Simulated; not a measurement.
**RuCH₂+ (quartet): one geometry, many settings at a displaced geometry (v1)**

Aim: run RuCH₂+ (quartet) at one geometry under a spread of methods and options, and see what each costs and gives.

The runs use an electronic-structure code, Gaussian basis; the settings change from run to run.

19 further runs of the same task are left out: 8 that didn't finish, 11 set aside as unsound or not needed.

## Step 1: The geometry

The geometry is a PBE0/def2-TZVP stationary point (not a proven minimum) with its atoms shifted at random (size 0.040 Å). No spin-orbit coupling is included. Elements past krypton take def2 core potentials.

4 atoms, charge 1, spin multiplicity 4.

Atoms are counted from 1 here; the program's logs count them from 0.

Bond lengths: Ru1–C2 1.849 Å, C2–H3 1.070 Å, C2–H4 1.100 Å. Angles: Ru1–C2–H3 125.9°, Ru1–C2–H4 122.0°, H3–C2–H4 112.1°.

## Step 2: CISD/def2-SVP

Contents of in.yaml:

```yaml
crystal:
  periodic: [false, false, false]
  atoms:
    - {symbol: Ru, position_ang: [0.000162, 0.001479, 0.235888]}
    - {symbol: C, position_ang: [-0.000672, -0.014664, -1.612671]}
    - {symbol: H, position_ang: [0.047292, -0.885558, -2.233235]}
    - {symbol: H, position_ang: [-0.055485, 0.912036, -2.203433]}
basis:
  gaussian: {orbitals: def2-SVP}
total_charge: 1
magnetization: {spin_polarized: false, initial_magnetization: 3}
correlation: {active_space: {ras: {orbitals: [5, 3, 42], electrons: 13, max_holes: 2, max_particles: 2}, fixed_orbitals: true}}
accuracy: high
```

Launch:

```console
$ dft run in.yaml --threads 1 --pin off --events-out ev --progress --plain --max-ram 2393MiB
```

What it wrote:

```text
Functional definition: HF
  name "HF"
  cite "Fock, Z. Phys. 61, 126 (1930) doi:10.1007/BF01340294"
  parent pbe
  exchange = exact_x
  correlation = 0
1188 factors; integrals over basis functions are off by at most 3.1e-9 eV
mean field evaluation 1: about -3608.7265 eV, gradient 3.3e1 eV
mean field evaluation 2: about -3608.8396 eV, gradient 3.3e1 eV
mean field evaluation 4: about -3612.4698 eV, gradient 7.8e0 eV
mean field evaluation 8: about -3612.7418 eV, gradient 1.4e0 eV
mean field evaluation 16: about -3612.8026 eV, gradient 8.4e-2 eV
mean field evaluation 32: about -3612.9143 eV, gradient 7.5e-3 eV
mean field evaluation 64: about -3612.8256 eV, gradient 4.7e0 eV
mean field evaluation 96: about -3612.9055 eV, gradient 2.7e-4 eV
mean field evaluation 128: about -3612.8195 eV, gradient 1.9e0 eV
mean field evaluation 160: about -3611.6997 eV, gradient 1.5e-1 eV
mean field evaluation 192: about -3612.9088 eV, gradient 2.1e-1 eV
mean field evaluation 224: about -3612.9100 eV, gradient 2.8e-2 eV
mean field evaluation 256: about -3611.0786 eV, gradient 1.4e0 eV
mean field evaluation 288: about -3612.9124 eV, gradient 2.0e-2 eV
mean field evaluation 320: about -3612.8024 eV, gradient 3.5e-2 eV
mean field evaluation 352: about -3612.9141 eV, gradient 1.8e-1 eV
mean field -3612.91427119 eV, -132.7721505450 hartree, gradient 6.3e-8 eV, S^2 3.750000; 15 other end points of the search recorded, 0 dependent functions left out
reference -3612.91427119 eV, -132.7721505450 hartree; 13, 10 occupied and 42, 45 virtual orbitals, 1188 factors
state -3620.39120199 eV, -133.0469226837 hartree
Total energy: -3620.39120199 eV, -133.0469226837 hartree
```

It took 87 s on 1 thread of AMD EPYC, shared host; peak memory 0.26 GiB.

From the report: 582,670 determinants.

## Step 3: CISD/def2-SVP

Edit in.yaml of step 2 so:

```diff
@@ -12,2 +12,3 @@
 correlation: {active_space: {ras: {orbitals: [5, 3, 42], electrons: 13, max_holes: 2, max_particles: 2}, fixed_orbitals: true}}
-accuracy: high
+scf: {lower_state_search: off}
+output: {forces: true}
```

Same command.

What it wrote, shortened:

```text
Functional definition: HF
  name "HF"
  cite "Fock, Z. Phys. 61, 126 (1930) doi:10.1007/BF01340294"
  parent pbe
[...]
582 factors; integrals over basis functions are off by at most 1.6e-3 eV
[...]
mean field -3612.91422463 eV, -132.7721488340 hartree, gradient 7.6e-9 eV, S^2 3.750000; 0 other end points of the search recorded, 0 dependent functions left out
reference -3612.91422463 eV, -132.7721488340 hartree; 13, 10 occupied and 42, 45 virtual orbitals, 582 factors
state -3620.39117499 eV, -133.0469216918 hartree
[...]
Total energy: -3620.39117499 eV, -133.0469216918 hartree
Atom 0 at     0.000162     0.001479     0.235888 Å, force     0.000256    -0.000135     0.330691 eV/Å
Atom 1 at    -0.000672    -0.014664    -1.612671 Å, force    -0.048792     0.884561     0.290646 eV/Å
Atom 2 at     0.047292    -0.885558    -2.233235 Å, force     0.051693    -0.938140    -0.623416 eV/Å
Atom 3 at    -0.055485     0.912036    -2.203433 Å, force    -0.003157     0.053714     0.002078 eV/Å
Dipole moment:     0.000913    -0.009114     0.005086 e Å
Checks for a lower state left out: starts, cluster_reference, orbital_swaps, neighbouring_geometries, increment
```

Wall time 1.7 min (1 thread of AMD EPYC, shared host); peak memory 0.41 GiB.

From the report: 582,670 determinants.

## Step 4: BCCD on ROHF/def2-SVP

Edit in.yaml of step 3 so:

```diff
@@ -11,4 +11,2 @@
 magnetization: {spin_polarized: false, initial_magnetization: 3}
-correlation: {active_space: {ras: {orbitals: [5, 3, 42], electrons: 13, max_holes: 2, max_particles: 2}, fixed_orbitals: true}}
-scf: {lower_state_search: off}
-output: {forces: true}
+correlation: {method: bccd, electrons: outside_noble_gas}
```

The command is unchanged.

What it wrote, shortened:

```text
Functional definition: HF
  name "HF"
  cite "Fock, Z. Phys. 61, 126 (1930) doi:10.1007/BF01340294"
  parent pbe
[...]
582 factors; integrals over basis functions are off by at most 1.6e-3 eV
[...]
mean field -3612.91422463 eV, -132.7721488340 hartree, gradient 7.6e-9 eV, S^2 3.750000; 35 other end points of the search recorded, 0 dependent functions left out
[...]
determinant -3612.91422463 eV, -132.7721488340 hartree, with singles and doubles -3621.26570838 eV, -133.0790602008 hartree
determinant -3612.90544945 eV, -132.7718263519 hartree, with singles and doubles -3621.25802676 eV, -133.0787779067 hartree
determinant -3612.87950230 eV, -132.7708728118 hartree, with singles and doubles -3621.26471437 eV, -133.0790236718 hartree
determinant -3612.80196164 eV, -132.7680232450 hartree, with singles and doubles -3621.23432621 eV, -133.0779069273 hartree
[...]
determinant -3612.21165035 eV, -132.7463297052 hartree, with singles and doubles -3621.23676525 eV, -133.0779965604 hartree
determinant -3612.21165035 eV, -132.7463297052 hartree, with singles and doubles -3621.23911593 eV, -133.0780829463 hartree
unrestricted determinant -3613.55330113 eV, -132.7956344620 hartree, S^2 4.4483
5 core orbitals not correlated: weight in the atoms' cores, before any rotation towards them, 0.998 or more for the frozen orbitals, at most 0.001 for the correlated occupied ones
reference -3612.91422463 eV, -132.7721488340 hartree; 8, 5 occupied and 42, 45 virtual orbitals, 582 factors
second order -7.45801630 eV of doubles, -0.04854898 eV of singles
cycle   1  -8.25547690 eV  change    1.1e-1 eV  update   5.6e-2
[...]
cycle  25  -8.33358665 eV  change   -2.6e-6 eV  update   1.1e-5
WARN: the results are in doubt because among natural orbitals full CI differs from the method by -0.106 eV
Total energy: -3621.24781128 eV, -133.0784024948 hartree
In doubt: among natural orbitals full CI differs from the method by -0.106 eV
```

It took 5.3 min on 1 thread of AMD EPYC, shared host.

From the report: correlation -8.3336 eV; largest double amplitude 0.10. The program marks this result as in doubt; its last lines say why.

## Step 5: MP2 on UHF/def2-SVP

Edit in.yaml of step 4 so:

```diff
@@ -10,3 +10,4 @@
 total_charge: 1
-magnetization: {spin_polarized: false, initial_magnetization: 3}
-correlation: {method: bccd, electrons: outside_noble_gas}
+magnetization: {spin_polarized: true, initial_magnetization: 3}
+correlation: {method: mp2, electrons: outside_noble_gas}
+output: {forces: true}
```

The command is unchanged.

What it wrote, shortened:

```text
Functional definition: HF
  name "HF"
  cite "Fock, Z. Phys. 61, 126 (1930) doi:10.1007/BF01340294"
  parent pbe
[...]
582 factors; integrals over basis functions are off by at most 1.6e-3 eV
[...]
mean field -3613.55330113 eV, -132.7956344620 hartree, gradient 3.3e-10 eV, S^2 4.448343; 19 other end points of the search recorded, 0 dependent functions left out
5 core orbitals not correlated: weight in the atoms' cores, before any rotation towards them, 0.998 or more for the frozen orbitals, at most 0.001 for the correlated occupied ones
reference -3613.55330113 eV, -132.7956344620 hartree; 8, 5 occupied and 42, 45 virtual orbitals, 582 factors
second order -6.83245870 eV of doubles, -0.00000000 eV of singles
[...]
Total energy: -3620.38575982 eV, -133.0467226878 hartree
Atom 0 at     0.000162     0.001479     0.235888 Å, force     0.002294    -0.032107     0.090101 eV/Å
Atom 1 at    -0.000672    -0.014664    -1.612671 Å, force    -0.057239     0.989458     0.233194 eV/Å
Atom 2 at     0.047292    -0.885558    -2.233235 Å, force     0.064595    -1.144327    -0.466435 eV/Å
Atom 3 at    -0.055485     0.912036    -2.203433 Å, force    -0.009651     0.186977     0.143139 eV/Å
Dipole moment:    -0.000793     0.013600     0.041994 e Å
```

Wall time 35 s (1 thread of AMD EPYC, shared host).

From the report: ⟨S²⟩ of the determinant 4.448 (pure quartet: 3.75). The determinant is far from a pure spin state, so its energy mixes those of several spin states (harmless only where they are near-degenerate, as at dissociation).

## Step 6: BCCD(T) on ROHF/def2-SVP

Edit in.yaml of step 5 so:

```diff
@@ -10,4 +10,3 @@
 total_charge: 1
-magnetization: {spin_polarized: true, initial_magnetization: 3}
-correlation: {method: mp2, electrons: outside_noble_gas}
-output: {forces: true}
+magnetization: {spin_polarized: false, initial_magnetization: 3}
+correlation: {method: bccd_t, electrons: outside_noble_gas, diis_vectors: 2}
```

The command is unchanged.

What it wrote, shortened:

```text
Functional definition: HF
  name "HF"
  cite "Fock, Z. Phys. 61, 126 (1930) doi:10.1007/BF01340294"
  parent pbe
[...]
582 factors; integrals over basis functions are off by at most 1.6e-3 eV
[...]
mean field -3612.91422463 eV, -132.7721488340 hartree, gradient 7.6e-9 eV, S^2 3.750000; 35 other end points of the search recorded, 0 dependent functions left out
[...]
determinant -3612.91422463 eV, -132.7721488340 hartree, with singles and doubles -3621.26570838 eV, -133.0790602008 hartree
determinant -3612.90544945 eV, -132.7718263519 hartree, with singles and doubles -3621.25802676 eV, -133.0787779067 hartree
determinant -3612.87950230 eV, -132.7708728118 hartree, with singles and doubles -3621.26471437 eV, -133.0790236718 hartree
determinant -3612.80196164 eV, -132.7680232450 hartree, with singles and doubles -3621.23432621 eV, -133.0779069273 hartree
[...]
determinant -3612.80196164 eV, -132.7680232450 hartree, with singles and doubles -3621.26058092 eV, -133.0788717701 hartree
determinant -3612.21165035 eV, -132.7463297052 hartree, with singles and doubles -3621.23676525 eV, -133.0779965604 hartree
determinant -3612.21165035 eV, -132.7463297052 hartree, with singles and doubles -3621.23911593 eV, -133.0780829463 hartree
unrestricted determinant -3613.55330113 eV, -132.7956344620 hartree, S^2 4.4483
5 core orbitals not correlated: weight in the atoms' cores, before any rotation towards them, 0.998 or more for the frozen orbitals, at most 0.001 for the correlated occupied ones
reference -3612.91422463 eV, -132.7721488340 hartree; 8, 5 occupied and 42, 45 virtual orbitals, 582 factors
second order -7.45801630 eV of doubles, -0.04854898 eV of singles
cycle   1  -8.25547690 eV  change    1.1e-1 eV  update   5.6e-2
[...]
cycle  47  -8.33359429 eV  change    4.1e-6 eV  update   1.5e-5
perturbative correction -0.40069163 eV, -0.0147251457 hartree
Total energy: -3621.64851055 eV, -133.0931279212 hartree
```

Wall time 5.8 min (1 thread of AMD EPYC, shared host).

From the report: correlation -8.7343 eV; largest double amplitude 0.10.

## Step 7: The runs in one table

 † marks a result that the program doubts.

```tsv
level	correlated	functions	energy (eV)	time
CISD/def2-SVP	outside noble gas	55	-3620.3912	87 s
CISD/def2-SVP	outside noble gas	55	-3620.3912	1.7 min
BCCD on ROHF/def2-SVP †	outside noble gas	55	-3621.2478	5.3 min
MP2 on UHF/def2-SVP	outside noble gas	55	-3620.3858	35 s
BCCD(T) on ROHF/def2-SVP	outside noble gas	55	-3621.6485	5.8 min
```

## Step 8: Results

| quantity | value |
| --- | --- |
| runs | 5 |
| quickest | MP2 on UHF/def2-SVP, 35 s |
| slowest | BCCD(T) on ROHF/def2-SVP, 5.8 min |

**Reading.** Total energies in different bases, with other cores or another treatment of relativity can't be set against each other. BCCD(T) on ROHF/def2-SVP took 10 times as long as MP2 on UHF/def2-SVP; the jobs differ in more than the method.
